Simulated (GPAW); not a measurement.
HfB:

```xyz
2
Lattice="0.0000 2.3100 2.3100 2.3100 0.0000 2.3100 2.3100 2.3100 0.0000" Properties=species:S:1:pos:R:3 pbc="T T T"
Hf    2.3100    2.3100    2.3100
B     0.0000    0.0000    0.0000
```

Base run:

* Program: GPAW 26.7.0
* Functional: r2SCAN
* Potentials or basis: GPAW PAW data sets (gpaw-data 1.2.1)
* Cutoff: 800 eV
* Basis: pw
* k mesh: 10 × 10 × 10
* Occupations: fermi-dirac, width 0.05 eV
* Spin: no spin polarisation
* Hubbard terms: Hf d U = 5 eV

Its results: band gap on the k mesh none (metal or under the smearing width); pressure 50.7 GPa.

After a change of settings the same cell gave: band gap on the k mesh none (metal or under the smearing width); pressure 46.8 GPa. Which change was it?
A. hubbard terms from Hf d U = 5 eV to Hf d U = 4 eV
B. hubbard terms from Hf d U = 5 eV to Hf d U = 6 eV
C. hubbard terms from Hf d U = 5 eV to none
D. functional from r2SCAN to PBE; hubbard terms from Hf d U = 5 eV to none

A.

Caveats: the pressure on the cell as given is tens of GPa; the PAW data sets were made with another functional, which shifts forces and pressure a little; U without spin polarisation on a metal has little footing; the U is typed as a test and isn't derived for this compound.

Not every run made on this cell is shown here.

Wall times with 2 atoms in the input: PBE single point, 19 s; r2SCAN single point, 65 s; r2SCAN+U single point (6 runs), 66 to 72 s each. They ran on one thread of Arm Neoverse V2. This isn't a like-for-like benchmark. The hosts were shared, so the times are rough.
